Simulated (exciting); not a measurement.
Set up this calculation in exciting sodium, as the native input.

* Task: single point
* Functional: LDA
* Potentials or basis: all-electron LAPW+lo, shipped species files, valence relativity iora*
* rgkmax: 9
* k mesh: 9 × 9 × 5
* Occupations: fermi-dirac, width 0.136 eV
* Spin: no spin polarisation
* outputlevel: normal
* gmaxvr (cutoff of density and potential): 14 1/bohr
* lmaxapw (and lmaxmat): 10
* lmaxvr: 8
* nempty: 18
* Valence relativity: iora*
* epsengy: 1e-05 Ha
* epspot: 1e-05 Ha
* maxscl: 60
* Muffin-tin radii: Re 2.3, Tc 2.3 bohr

ReTc:

```
Re Tc
1.0
     2.71596    0.05482   -0.02910
    -1.31050    2.39043    0.06198
    -0.04700    0.08845    4.43025
Re Tc
1 1
Direct
  0.33333 0.66667 0.50000
  0.00000 0.00000 0.00000
```

The cell comes from a database or a generator and needn't be the stable form of this composition.

The cell isn't the ideal one: cell strained at random at fixed volume.

These files were run (other wordings do the same):

input.xml

```xml
<input>
  <title>ReTc</title>
  <structure speciespath="./" tshift="false" cartesian="true">
    <crystal scale="5.1337587947">
      <basevect>0.999738959495 0.020180234303 -0.010713122944</basevect>
      <basevect>-0.482392740891 0.879911663419 0.022814343284</basevect>
      <basevect>-0.017302444474 0.032557160013 1.630767446879</basevect>
    </crystal>
    <species speciesfile="Re.xml" rmt="2.3">
      <atom coord="0.015400952708 3.129606615621 4.245732721878"/>
    </species>
    <species speciesfile="Tc.xml" rmt="2.3">
      <atom coord="0.000000000000 0.000000000000 0.000000000000"/>
    </species>
  </structure>
  <groundstate do="fromscratch" ngridk="9 9 5" rgkmax="9" gmaxvr="14" lmaxapw="10" lmaxmat="10" lmaxvr="8" xctype="LDA_PW" stype="Fermi Dirac" swidth="0.00499791" nempty="18" ValenceRelativity="iora*" epsengy="1e-05" epspot="1e-05" maxscl="60" tforce="true" outputlevel="normal"/>
</input>
```

Potentials or basis: all-electron LAPW+lo, shipped species files, valence relativity iora*.

The run is started by

```sh
$ OMP_NUM_THREADS=1 exciting_smp
```

It gave:

- Largest force: 0.160 eV/Å
- Band gap on the k mesh: none (metal or under the smearing width)
- All electrons inside the program's atomic spheres: Re 72.46; Tc 40.88 (radii Re 2.3, Tc 2.3 bohr)
- Density of states at the Fermi level: 1.94 states/eV per cell

Caveat: the log's total energy holds no entropy term; the free energy is that total less TS from the occupations.

It took 4.2 min on 1 thread of Intel(R) Xeon(R) 6975P-C (Granite Rapids) (shared host), peak memory 0.16 GiB.
